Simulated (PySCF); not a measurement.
# di-n-propyl ether (C6H14O): geometry, NMR shifts, spin-spin couplings and electronic excitations

Aim: predict the NMR shifts, spin-spin couplings and electronic excitations of di-n-propyl ether (C6H14O) (`CCCOCCC`).

The runs use PySCF 2.14.0, with density-fitted response routines of our own; the level of theory stands in each step. All values are computed, except where a source is named. Atoms are numbered from 0 throughout.

### Step 1. The molecule as given

21 atoms, charge 0, multiplicity 1; geometry from: GFN2-xTB.

Bonds of the start (Å): C0–C1 1.52, C1–C2 1.53, C2–O3 1.41, O3–C4 1.41, C4–C5 1.53, C5–C6 1.52, C0–H7 1.09, C0–H8 1.09, C0–H9 1.09, C1–H10 1.09, C1–H11 1.09, C2–H12 1.10, C2–H13 1.10, C4–H14 1.10, C4–H15 1.09, C5–H16 1.09, C5–H17 1.09, C6–H18 1.09, C6–H19 1.09, C6–H20 1.09.

### Step 2. Relaxing the molecule at PBE0-D3(BJ)/def2-SVP

Job settings and geometry (Å):

```
{"job": {"xc": "PBE0", "basis": "def2-SVP", "d3": "d3bj", "grid": 1, "kind": "geom"}, "charge": 0, "multiplicity": 1}
C     -3.427616     0.656797     0.045017
C     -2.407696    -0.472062    -0.016401
C     -0.982105     0.043552     0.153821
O     -0.097155    -1.051598     0.054856
C      1.206695    -0.809976     0.525677
C      2.029260     0.146233    -0.343667
C      3.479021     0.196255     0.119627
H     -3.250648     1.377123    -0.750675
H     -3.366622     1.177807     0.998204
H     -4.434604     0.263015    -0.066157
H     -2.608561    -1.203656     0.767627
H     -2.472584    -0.988022    -0.975112
H     -0.870255     0.530061     1.135818
H     -0.762935     0.791776    -0.622873
H      1.169286    -0.427762     1.558770
H      1.684139    -1.793812     0.536448
H      1.599792     1.148972    -0.296327
H      1.977965    -0.195395    -1.379299
H      3.539291     0.545658     1.148131
H      3.931477    -0.791137     0.067042
H      4.054933     0.873113    -0.506295
```

**Question.** This job is followed by: GIAO PBE0/pcSseg-1 NMR shielding, non-relativistic, gas phase; B3LYP/pcJ-1 indirect spin-spin coupling, non-relativistic, gas phase; TDDFT wB97X-D/def2-SVPD, vertical, gas phase, core orbitals frozen in the response; GIAO CAM-B3LYP/pcSseg-1 NMR shielding, non-relativistic, gas phase. Predict these results of the whole session: point group; rotational constants (main isotopes); ¹³C shifts against TMS (PBE0/pcSseg-1, means over atoms taken as alike); ¹H shifts against TMS (PBE0/pcSseg-1, means over atoms taken as alike); ¹⁷O shifts against H2O (PBE0/pcSseg-1); largest coupling of the table (B3LYP/pcJ-1); lowest singlet (wB97X-D/def2-SVPD); brightest single state of those computed; lowest triplet; vertical ionisation energy (ΔSCF); range of the shift of O3.

The runs gave:

```
                                                               quantity                        value
                                                            point group                           C1
                                   rotational constants (main isotopes)         8.43, 0.90, 0.86 GHz
¹³C shifts against TMS (PBE0/pcSseg-1, means over atoms taken as alike)         74.3, 24.6, 11.1 ppm
 ¹H shifts against TMS (PBE0/pcSseg-1, means over atoms taken as alike)         3.20, 1.52, 0.85 ppm
                                 ¹⁷O shifts against H2O (PBE0/pcSseg-1)                     50.6 ppm
                            largest coupling of the table (B3LYP/pcJ-1)     ¹J(C,H) C2–H12, 141.8 Hz
                                     lowest singlet (wB97X-D/def2-SVPD)  7.53 eV (165 nm), f = 0.016
                               brightest single state of those computed  state 4, 8.32 eV, f = 0.050
                                                         lowest triplet                      7.46 eV
                                      vertical ionisation energy (ΔSCF)                      9.43 eV
                                               range of the shift of O3             50.6 to 51.5 ppm
```

The most deshielded hydrogen is H12, H13, H14, H15 (mean) (hydrogen on an sp3 CH2 bonded to O), at 3.20 ppm: its carbon carries O, which withdraws density. In the run at B3LYP/pcJ-1, the largest coupling of the table is C2–H12 (mean over like pairs), 141.8 Hz, of which the Fermi-contact term gives 140.7 Hz. Couplings across rotatable bonds belong to this one conformer; where others are populated, the observed values are averages, and the simulated multiplets take (2 J gauche + J anti)/3 across rotating chain bonds. The first singlet state (HOMO→LUMO 0.66, HOMO→LUMO+3 0.17) lies at 7.53 eV and is weak; of the 10 states computed, the strongest absorption comes from state 4 at 8.32 eV. The lowest triplet lies 0.07 eV below the lowest singlet (triplets in Tamm-Dancoff, singlets in full TDDFT). At wB97X-D/def2-SVPD, the highest states lie near or above the ionisation energy, where they hang on the basis. The orbital energy would give 9.19 eV for ionisation, ΔSCF gives 9.43 eV. The dipole moment, 1.16 D, compares with 1.21 D measured (one conformer here). The polarisability is 2 % below the measured 12.22 Å³.

**Sources of the measured values.**

From NIST CCCBDB Release 22 (SRD 101), experimental dipoles, for the gas: dipole moment 1.21 D.

From NIST CCCBDB Release 22 (SRD 101), experimental polarizabilities, for the gas: polarisability 12.219 Å³.

Wall-clock times with 21 atoms in the input: PBE0/pcSseg-1 NMR shielding, 45 s; CAM-B3LYP/pcSseg-1 NMR shielding, 58 s; PBE0-D3(BJ)/def2-SVP geometry optimisation, 2.3 min; B3LYP/pcJ-1 indirect spin-spin coupling, 2.5 min; TDDFT wB97X-D/def2-SVPD, 3.3 min. They ran on one thread (processor not recorded). This isn't a like-for-like benchmark.
